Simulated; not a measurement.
# An interface of TiSi2 on Si, part 4 of 4

Aim: for Si, relax bulk TiSi2, strain TiSi2 to the base's plane, then build the interface, and read its line-up and energy.

DFT PBE, scalar-relativistic, plane waves, PAW. The steps go on from the part before.

### 9 The interface relaxed

The input, input.yaml:

```yaml
crystal:
  lattice:
    - [7.7358807755, 0.0, 0.0]
    - [-3.8679403878, 6.6994692723, 0.0]
    - [0.0, 0.0, 19.2475292733]
  atoms:
    - { symbol: Si, position: [0.1666666667, 0.3333333333, 0.0259773602] }
    - { symbol: Si, position: [0.6666666667, 0.3333333333, 0.0259773602] }
    - { symbol: Si, position: [0.1666666667, 0.8333333333, 0.0259773602] }
    - { symbol: Si, position: [0.6666666667, 0.8333333333, 0.0259773602] }
    - { symbol: Si, position: [0.0, 0.5, 0.0669976913] }
    - { symbol: Si, position: [0.5, 0.5, 0.0669976913] }
    - { symbol: Si, position: [0.0, 1.0, 0.0669976913] }
    - { symbol: Si, position: [0.5, 1.0, 0.0669976913] }
    - { symbol: Si, position: [0.0, 0.5, 0.1900586849] }
    - { symbol: Si, position: [0.5, 0.5, 0.1900586849] }
    - { symbol: Si, position: [0.0, 1.0, 0.1900586849] }
    - { symbol: Si, position: [0.5, 1.0, 0.1900586849] }
    - { symbol: Si, position: [-0.1666666667, 0.6666666667, 0.2310790161] }
    - { symbol: Si, position: [0.3333333333, 0.6666666667, 0.2310790161] }
    - { symbol: Si, position: [-0.1666666667, 1.1666666667, 0.2310790161] }
    - { symbol: Si, position: [0.3333333333, 1.1666666667, 0.2310790161] }
    - { symbol: Si, position: [-0.1666666667, 0.6666666667, 0.3541400097] }
    - { symbol: Si, position: [0.3333333333, 0.6666666667, 0.3541400097] }
    - { symbol: Si, position: [-0.1666666667, 1.1666666667, 0.3541400097] }
    - { symbol: Si, position: [0.3333333333, 1.1666666667, 0.3541400097] }
    - { symbol: Si, position: [-0.3333333333, 0.8333333333, 0.3951603409] }
    - { symbol: Si, position: [0.1666666667, 0.8333333333, 0.3951603409] }
    - { symbol: Si, position: [-0.3333333333, 1.3333333333, 0.3951603409] }
    - { symbol: Si, position: [0.1666666667, 1.3333333333, 0.3951603409] }
    - { symbol: Ti, position: [0.1666666667, 1.3333333333, 0.5401140106] }
    - { symbol: Ti, position: [-0.5, 2.0, 0.5401140106] }
    - { symbol: Ti, position: [-0.1666666667, 1.6666666667, 0.5401140106] }
    - { symbol: Si, position: [-0.4958932672, 1.3333333333, 0.5401140106] }
    - { symbol: Si, position: [-0.1625599339, 2.0, 0.5401140106] }
    - { symbol: Si, position: [0.1707733995, 1.6666666667, 0.5401140106] }
    - { symbol: Si, position: [-0.1707504724, 1.3333333333, 0.5401140106] }
    - { symbol: Si, position: [0.1625828609, 2.0, 0.5401140106] }
    - { symbol: Si, position: [-0.5040838058, 1.6666666667, 0.5401140106] }
    - { symbol: Ti, position: [-0.1668023649, 1.1664773561, 0.6537505705] }
    - { symbol: Ti, position: [0.1665309685, 1.8331440228, 0.6537505705] }
    - { symbol: Ti, position: [-0.5001356982, 1.4998106895, 0.6537505705] }
    - { symbol: Si, position: [0.1706147742, 1.1664773561, 0.6537505705] }
    - { symbol: Si, position: [-0.4960518924, 1.8331440228, 0.6537505705] }
    - { symbol: Si, position: [-0.1627185591, 1.4998106895, 0.6537505705] }
    - { symbol: Si, position: [-0.504242431, 1.1664773561, 0.6537505705] }
    - { symbol: Si, position: [-0.1709090976, 1.8331440228, 0.6537505705] }
    - { symbol: Si, position: [0.1624242357, 1.4998106895, 0.6537505705] }
    - { symbol: Ti, position: [-0.0001893105, 0.999621379, 0.7673871305] }
    - { symbol: Ti, position: [-0.6668559772, 1.6662880456, 0.7673871305] }
    - { symbol: Ti, position: [-0.3335226438, 1.3329547123, 0.7673871305] }
    - { symbol: Si, position: [-0.6627492444, 0.999621379, 0.7673871305] }
    - { symbol: Si, position: [-0.3294159111, 1.6662880456, 0.7673871305] }
    - { symbol: Si, position: [0.0039174223, 1.3329547123, 0.7673871305] }
    - { symbol: Si, position: [-0.3376064496, 0.999621379, 0.7673871305] }
    - { symbol: Si, position: [-0.0042731163, 1.6662880456, 0.7673871305] }
    - { symbol: Si, position: [-0.6709397829, 1.3329547123, 0.7673871305] }
    - { symbol: Ti, position: [-0.333658342, 0.8327654018, 0.8810236905] }
    - { symbol: Ti, position: [-0.0003250087, 1.4994320684, 0.8810236905] }
    - { symbol: Ti, position: [-0.6669916754, 1.1660987351, 0.8810236905] }
    - { symbol: Si, position: [0.0037587971, 0.8327654018, 0.8810236905] }
    - { symbol: Si, position: [-0.6629078696, 1.4994320684, 0.8810236905] }
    - { symbol: Si, position: [-0.3295745363, 1.1660987351, 0.8810236905] }
    - { symbol: Si, position: [-0.6710984081, 0.8327654018, 0.8810236905] }
    - { symbol: Si, position: [-0.3377650748, 1.4994320684, 0.8810236905] }
    - { symbol: Si, position: [-0.0044317415, 1.1660987351, 0.8810236905] }
basis:
  ecutwfc: 420
kpoints:
  mp_grid: { grid: [6, 6, 2] }
hamiltonian:
  xc: pbe
scf:
  occupations: { method: gaussian, width: 0.1 }
output:
  forces: true
  stress: true
  eigenvalues: true
  populations: true
  write_density: true
  write_potential: true
  elf: true
  volumetric_format: npy
relax:
  adjacent_minimum: "off"
  f_tol: 0.02
  max_steps: 70
  cell: { fix: [a, b, gamma, alpha, beta], stress_tol: 0.15 }
```

Started as:

```sh
$ dft run input.yaml --threads 8 --pin off --max-ram 28672MiB --backend cpu --events-out ev --progress --plain --runs-dir out
```

The program printed:

```text
Warning: RAYON_NUM_THREADS=8 ignored (pool sized by the plan → 8); use --threads N
Engine: dft, x86_64-unknown-linux-gnu
Pseudopotentials: kind: paw
Pseudopotential: Si, paw, valence charge 4, recommended cutoff 420 eV (normal), Si.paw
Pseudopotential: Ti, paw, valence charge 12, recommended cutoff 420 eV (normal), Ti.paw
Functional definition: PBE
  parameter kappa = 0.804
  parameter beta = 0.06672455060314922
  exchange = pbe_x(kappa = kappa, mu = beta*pi^2/3)
  correlation = pbe_c(beta = beta)
Crystal: 60 atoms, lattice volume = 997.528 Å³
Basis set: ecut = 420 eV, 19475 PW (Γ), exchange–correlation on 108×108×270 points (8 copies of the dense FFT grid, shifted against one another)
Bands: 228, of which v1, the nominal top of the filled ones, is band 168 counted from 1 (167 counted from 0)
Symmetry: 1 space group operations
Space group: P1 (ITA 1), of the structure as read, at distance tolerance 1.0e-4 Å
k-points: 40 of 72 (time reversal used)
Non-local potential: Si, projectors of the file, l = 0: 2, l = 1: 2, l = 2: 2
Non-local potential: Ti, projectors of the file, l = 0: 3, l = 1: 2, l = 2: 3, l = 3: 1
PAW form: soft (Blöchl's): semilocal exchange-correlation on the pseudo side does not see the compensation charge
PAW one-centre angular grid: Si, 110 points (default); XC on 64 Gauss nodes
PAW one-centre angular grid: Ti, 590 points (default); XC on 64 Gauss nodes
Initial density: superposition of atomic densities (neutral atoms: chi_scale 0, normalization atom), corrected by the library's trained network
Initial wavefunctions: pseudopotential atomic-orbital guess
Functional: x = pbe(κ = 0.804, μ = 0.2195149727645171), c = pbe(β = 0.06672455060314922)
SCF iter   1: F=—  HF=-60518.083779 eV  |F-HF|=—  |Δ(HF+E_count)|=         —  Δρ=7.64e-3  dr2=3.80e0  ethr=1.77e-3  ⟨swp⟩=7.3  Hψ=44211  notcnv=0  defer=62
preconditioner: auto → Kerker (q_TF=auto, 2.276 Å⁻¹)  [metal: Δε(μ)=0.001 eV  Ē_g=6.751 eV  σ=0.100 eV  W_gap=0.01  n_scr=186 (ndim 8)  ℏωp=18.2 eV  f_vac=0.000  D(μ)=23.46/eV (n_scr^D=150)]
SCF iter   2: F=—  HF=-60517.938258 eV  |F-HF|=—  |Δ(HF+E_count)|=   1.46e-1  Δρ=3.95e-3  dr2=1.28e0  ethr=1.13e-3  ⟨swp⟩=1.0  Hψ=10520  notcnv=0  defer=92
SCF iter   3: F=—  HF=-60517.868893 eV  |F-HF|=—  |Δ(HF+E_count)|=   6.94e-2  Δρ=6.11e-4  dr2=4.13e-2  ethr=3.80e-4  ⟨swp⟩=1.9  Hψ=7568  notcnv=0  defer=96
SCF iter   4: F=—  HF=-60517.869310 eV  |F-HF|=—  |Δ(HF+E_count)|=   4.16e-4  Δρ=2.60e-4  dr2=5.28e-3  ethr=1.23e-5  ⟨swp⟩=2.0  Hψ=9094  notcnv=0  defer=96
SCF iter   5: F=—  HF=-60517.869080 eV  |F-HF|=—  |Δ(HF+E_count)|=   2.30e-4  Δρ=9.81e-5  dr2=1.71e-3  ethr=1.57e-6  ⟨swp⟩=2.2  Hψ=9005  notcnv=0  defer=96
SCF iter   6: F=—  HF=-60517.869017 eV  |F-HF|=—  |Δ(HF+E_count)|=   6.29e-5  Δρ=3.51e-5  dr2=1.29e-4  ethr=5.09e-7  ⟨swp⟩=1.8  Hψ=7490  notcnv=0  defer=96
SCF iter   7: F=—  HF=-60517.868997 eV  |F-HF|=—  |Δ(HF+E_count)|=   2.04e-5  Δρ=1.66e-5  dr2=1.74e-5  ethr=3.84e-8  ⟨swp⟩=2.0  Hψ=10365  notcnv=0  defer=96
SCF iter   8: F=—  HF=-60517.868801 eV  |F-HF|=—  |Δ(HF+E_count)|=   1.96e-4  Δρ=5.71e-6  dr2=2.82e-6  ethr=5.19e-9  ⟨swp⟩=2.5  Hψ=14302  notcnv=0  defer=736
SCF iter   9: F=—  HF=-60517.868801 eV  |F-HF|=—  |Δ(HF+E_count)|=   3.54e-8  Δρ=2.22e-6  dr2=5.58e-7  ethr=8.38e-10  ⟨swp⟩=1.4  Hψ=7391  notcnv=0  defer=736
SCF iter  10: F=-60517.868801 eV  HF=-60517.868801 eV  |F-HF|=7.01e-8  |Δ(HF+E_count)|=   2.59e-8  Δρ=1.10e-6  dr2=8.64e-8  ethr=2.98e-11  ⟨swp⟩=20.5  Hψ=74526  notcnv=0
SCF 1 converged in 10 iterations: F = -60517.868801 eV  dr2 = 8.64e-8
relax step   1: F+E_penalty+E_count = -60517.86880055 eV  Δ(F+E_penalty+E_count) = +0.000e0 eV  max|allowed force component| = 1.771e0 eV/Å  Δτ_max = 0.0000 Å  P = +5.998 GPa  Ω = 997.528 Å³  fix = [a, b, alpha, beta, gamma]  reactions: a +8.013, b +9.803 GPa; alpha -0.062, beta -0.047, gamma -4.902 GPa/rad  (10 SCF iters, dr2 threshold 1.00e-7 eV, accepted)
[... from here on, the SCF cycles and remarks between the steps are left out, and one step in 2 is shown ...]
relax step   2: F+E_penalty+E_count = -60519.53434104 eV  Δ(F+E_penalty+E_count) = -1.666e0 eV  max|allowed force component| = 1.423e0 eV/Å  Δτ_max = 0.1945 Å  P = +5.857 GPa  Ω = 979.067 Å³  energy of the carried Pulay correction = +2.834e-3 eV  fix = [a, b, alpha, beta, gamma]  reactions: a +7.874, b +9.221 GPa; alpha +0.014, beta -0.022, gamma -4.786 GPa/rad  (8 SCF iters, dr2 threshold 6.00e-6 eV, accepted)
relax step   4: F+E_penalty+E_count = -60520.79670720 eV  Δ(F+E_penalty+E_count) = -3.696e-1 eV  max|allowed force component| = 2.165e-1 eV/Å  Δτ_max = 0.1978 Å  P = +5.435 GPa  Ω = 964.219 Å³  energy of the carried Pulay correction = +5.152e-3 eV  fix = [a, b, alpha, beta, gamma]  reactions: a +7.782, b +8.145 GPa; alpha +0.080, beta -0.210, gamma -4.875 GPa/rad  (8 SCF iters, dr2 threshold 6.00e-6 eV, accepted)
relax step   6: F+E_penalty+E_count = -60520.84672462 eV  Δ(F+E_penalty+E_count) = -5.002e-2 eV  max|allowed force component| = 7.806e-2 eV/Å  Δτ_max = 0.0683 Å  P = +5.252 GPa  Ω = 965.041 Å³  energy of the carried Pulay correction = +5.023e-3 eV  fix = [a, b, alpha, beta, gamma]  reactions: a +7.795, b +8.093 GPa; alpha +0.147, beta -0.137, gamma -4.842 GPa/rad  (11 SCF iters, accepted)
relax step   8: F+E_penalty+E_count = -60520.85521809 eV  Δ(F+E_penalty+E_count) = -3.548e-3 eV  max|allowed force component| = 3.071e-2 eV/Å  Δτ_max = 0.0097 Å  P = +5.369 GPa  Ω = 964.146 Å³  energy of the carried Pulay correction = +5.164e-3 eV  fix = [a, b, alpha, beta, gamma]  reactions: a +7.925, b +8.203 GPa; alpha +0.233, beta -0.000, gamma -4.915 GPa/rad  (7 SCF iters, dr2 threshold 2.14e-7 eV, accepted)
relax step  10: F+E_penalty+E_count = -60520.82387438 eV  Δ(F+E_penalty+E_count) = +3.718e-2 eV  max|allowed force component| = 3.012e-1 eV/Å  Δτ_max = 0.0674 Å  P = +5.313 GPa  Ω = 964.934 Å³  energy of the carried Pulay correction = +5.040e-3 eV  fix = [a, b, alpha, beta, gamma]  (9 SCF iters, dr2 threshold 1.49e-7 eV, rejected (line search))
relax step  12: F+E_penalty+E_count = -60520.86744504 eV  Δ(F+E_penalty+E_count) = -2.139e-3 eV  max|allowed force component| = 2.552e-2 eV/Å  Δτ_max = 0.0288 Å  P = +5.449 GPa  Ω = 963.731 Å³  energy of the carried Pulay correction = +5.229e-3 eV  fix = [a, b, alpha, beta, gamma]  reactions: a +7.922, b +8.426 GPa; alpha +0.549, beta +0.676, gamma -4.924 GPa/rad  (8 SCF iters, dr2 threshold 7.43e-8 eV, accepted)
relax step  14: F+E_penalty+E_count = -60520.86817696 eV  Δ(F+E_penalty+E_count) = -6.539e-4 eV  max|allowed force component| = 1.210e-2 eV/Å  Δτ_max = 0.0103 Å  P = +5.435 GPa  Ω = 963.878 Å³  energy of the carried Pulay correction = +5.206e-3 eV  fix = [a, b, alpha, beta, gamma]  reactions: a +7.907, b +8.417 GPa; alpha +0.558, beta +0.685, gamma -4.915 GPa/rad  (6 SCF iters, dr2 threshold 1.57e-7 eV, accepted)
relax step  16: F+E_penalty+E_count = -60520.86831886 eV  Δ(F+E_penalty+E_count) = -5.249e-5 eV  max|allowed force component| = 3.701e-3 eV/Å  Δτ_max = 0.0017 Å  P = +5.451 GPa  Ω = 963.756 Å³  energy of the carried Pulay correction = +5.225e-3 eV  fix = [a, b, alpha, beta, gamma]  reactions: a +7.919, b +8.432 GPa; alpha +0.558, beta +0.699, gamma -4.923 GPa/rad  (7 SCF iters, accepted)
relax step  18: F+E_penalty+E_count = -60520.86869197 eV  Δ(F+E_penalty+E_count) = -3.044e-4 eV  max|allowed force component| = 1.834e-2 eV/Å  Δτ_max = 0.0166 Å  P = +5.465 GPa  Ω = 963.640 Å³  energy of the carried Pulay correction = +5.244e-3 eV  fix = [a, b, alpha, beta, gamma]  reactions: a +7.951, b +8.442 GPa; alpha +0.558, beta +0.691, gamma -4.939 GPa/rad  (9 SCF iters, accepted)
relax step  20: F+E_penalty+E_count = -60520.86935985 eV  Δ(F+E_penalty+E_count) = -6.679e-4 eV  max|allowed force component| = 3.306e-2 eV/Å  Δτ_max = 0.0225 Å  P = +5.471 GPa  Ω = 963.624 Å³  energy of the carried Pulay correction = +5.246e-3 eV  fix = [a, b, alpha, beta, gamma]  reactions: a +7.974, b +8.441 GPa; alpha +0.550, beta +0.670, gamma -4.950 GPa/rad  (10 SCF iters, accepted)
relax step  22: F+E_penalty+E_count = -60520.87332113 eV  Δ(F+E_penalty+E_count) = -2.595e-3 eV  max|allowed force component| = 6.816e-2 eV/Å  Δτ_max = 0.0407 Å  P = +5.521 GPa  Ω = 963.566 Å³  energy of the carried Pulay correction = +5.255e-3 eV  fix = [a, b, alpha, beta, gamma]  reactions: a +8.088, b +8.451 GPa; alpha +0.524, beta +0.612, gamma -5.004 GPa/rad  (7 SCF iters, dr2 threshold 1.46e-7 eV, accepted)
relax step  23: F+E_penalty+E_count = -60520.87732932 eV  Δ(F+E_penalty+E_count) = -4.008e-3 eV  max|allowed force component| = 1.059e-1 eV/Å  Δτ_max = 0.0451 Å  P = +5.564 GPa  Ω = 963.613 Å³  energy of the carried Pulay correction = +5.248e-3 eV  fix = [a, b, alpha, beta, gamma]  reactions: a +8.185, b +8.452 GPa; alpha +0.501, beta +0.563, gamma -5.047 GPa/rad  (7 SCF iters, dr2 threshold 2.90e-7 eV, accepted)
Step cancelled. What follows is not a result of the run: it is the report of the last solve that finished, which converged after 7 SCF iterations.
Free energy (F): -60520.877329 eV
Harris-Foulkes:  -60520.877329 eV  (|F-HF|=8.03e-8)
Internal energy: -60520.759707 eV  (E = F + TS)
E sigma→0 (E₀):  -60520.818518 eV
Entropy (-TS):   -0.117622 eV (-1.960 meV/atom)
Fermi energy:    10.051570 eV
--- Per-component energies (eV) ---
  E_band       = -1491.928704
  E_kinetic    = 5332.581544
  E_local      = -44480.135656  (includes V_loc(G=0)·N_el)
  E_nonlocal   = 1331.727044
  E_hartree    = 21145.713477
  E_xc         = -3877.917137
  E_vxc        = -3787.660378  (∫ρ·V_xc dr)
  E_paw        = -37188.809017  (= ΣΔE_a)
  E_vpaw       = -2179.925721  (= ΣTr[D̂ρ^β])
  E_aug_tail   = 0.001725  (compensation charges beyond the density's cutoff)
  E_ewald      = -2783.921686
  E_smearing   = -0.117622  (= −TS)
  E_closure    = -0.000000  (closes the sum)
  Σ components = -60520.877329   (vs F -60520.877329, Δ=0.00e0)
--- Forces (eV/Å), atoms counted from 1 ---
  atom   1  Si    -0.02453872     0.07921426     0.09040563
  atom   2  Si    -0.00586983    -0.05315503    -0.01537175
  atom   3  Si     0.07638901    -0.02091198     0.10591127
  atom   4  Si    -0.04267415    -0.00957425    -0.00332767
  atom   5  Si     0.03806688     0.00139934     0.02375522
  atom   6  Si    -0.03204758    -0.01865053     0.01927686
  atom   7  Si     0.01207084     0.02697595     0.03201273
  atom   8  Si    -0.02021647    -0.00993328    -0.00302971
  atom   9  Si    -0.00041881    -0.05313788    -0.05563133
  atom  10  Si    -0.00771862     0.00318232    -0.00985479
  atom  11  Si    -0.07449660     0.00775133    -0.06404234
  atom  12  Si    -0.02406188     0.00323460     0.00338878
  atom  13  Si    -0.01631899     0.04820691     0.04331852
  atom  14  Si     0.02735700    -0.00613326     0.00748294
  atom  15  Si     0.08712652    -0.00073152     0.08931982
  atom  16  Si     0.01553652     0.00348250    -0.00730205
  atom  17  Si    -0.02804964     0.01337075     0.00596238
  atom  18  Si     0.02097854     0.01586103    -0.00248073
  atom  19  Si    -0.00009744    -0.02812703    -0.08954184
  atom  20  Si     0.03061156    -0.00187783     0.02077320
  atom  21  Si     0.04655599    -0.03952249    -0.02255331
  atom  22  Si     0.00490371     0.04524037    -0.00181639
  atom  23  Si    -0.06737745     0.01578747    -0.05689236
  atom  24  Si     0.05253741     0.01986116     0.00829960
  atom  25  Ti     0.02639619     0.03818018     0.00898160
  atom  26  Ti     0.02420037     0.03562234    -0.02194762
  atom  27  Ti     0.01268223     0.03012492    -0.00658472
  atom  28  Si     0.01267949    -0.03979975     0.00055313
  atom  29  Si    -0.05514886    -0.06297899    -0.00089513
  atom  30  Si    -0.02147468    -0.01675651     0.01693400
  atom  31  Si    -0.07124582    -0.00120912     0.02747544
  atom  32  Si    -0.03602428    -0.00779059    -0.01356620
  atom  33  Si    -0.00866713     0.06063384     0.05041086
  atom  34  Ti     0.03416568    -0.03026112     0.05738218
  atom  35  Ti     0.01299783    -0.01177773    -0.03987724
  atom  36  Ti     0.01760056    -0.03222752     0.03929632
  atom  37  Si     0.02300215     0.01116612    -0.00790343
  atom  38  Si     0.02287183    -0.02636371    -0.02522615
  atom  39  Si     0.00328123     0.01449101    -0.03956447
  atom  40  Si    -0.01783461     0.00704895     0.00507267
  atom  41  Si     0.02310193    -0.01959260     0.06219769
  atom  42  Si    -0.00661646    -0.00599856     0.01754593
  atom  43  Ti    -0.03407824     0.01486346    -0.07705893
  atom  44  Ti    -0.02229600     0.03464553    -0.03682517
  atom  45  Ti    -0.03026790     0.01338176     0.01040943
  atom  46  Si     0.01708801    -0.00603445    -0.01083650
  atom  47  Si     0.01040583    -0.01107249     0.00159042
  atom  48  Si    -0.02694986     0.01203132    -0.07207685
  atom  49  Si    -0.02335805    -0.00320443    -0.00420466
  atom  50  Si    -0.01639404    -0.00306793     0.05784514
  atom  51  Si    -0.00908627     0.02589338     0.02762478
  atom  52  Ti    -0.01239289    -0.05104189     0.00261794
  atom  53  Ti    -0.05424784    -0.04155791    -0.01498101
  atom  54  Ti    -0.02685080    -0.05125075    -0.00487286
  atom  55  Si     0.07563504     0.00299967    -0.08103780
  atom  56  Si     0.03529552    -0.08365419    -0.00517059
  atom  57  Si     0.03153166     0.01795409     0.03049900
  atom  58  Si    -0.02686996     0.06924511     0.00328216
  atom  59  Si     0.00383121     0.01400613    -0.01948668
  atom  60  Si     0.04470964     0.06152092    -0.05548859
  max |Σ_I F_I| component: 1.77e-4 eV/Å
--- Stress (GPa, compression-positive) ---
        8.086805       0.125575      -0.312932
        0.125575       8.499640      -0.433915
       -0.312932      -0.433915       0.028746
  P = ⅓ Tr σ = 5.5384 GPa (55.384 kbar)
--- Band table (eV; the first three rows and the last of 40) ---
[... 4 lines left out ...]
End of that report.
Error: SIGTERM received: cancelled by the caller after 23 completed ionic steps
```

Wall time 80 min (8 threads of Intel Xeon Platinum 8259CL at 2.50GHz (Skylake/Cascade Lake), shared host).

Time ran out before the run ended; nothing from it is used below.

### 10 Outcome

This closing draws on all 4 parts.

| quantity | value |
| --- | --- |
| strain of the film in the plane (xx, yy) | -6.5 %, -7.1 % |
| strain energy of the film | 164 meV/atom |
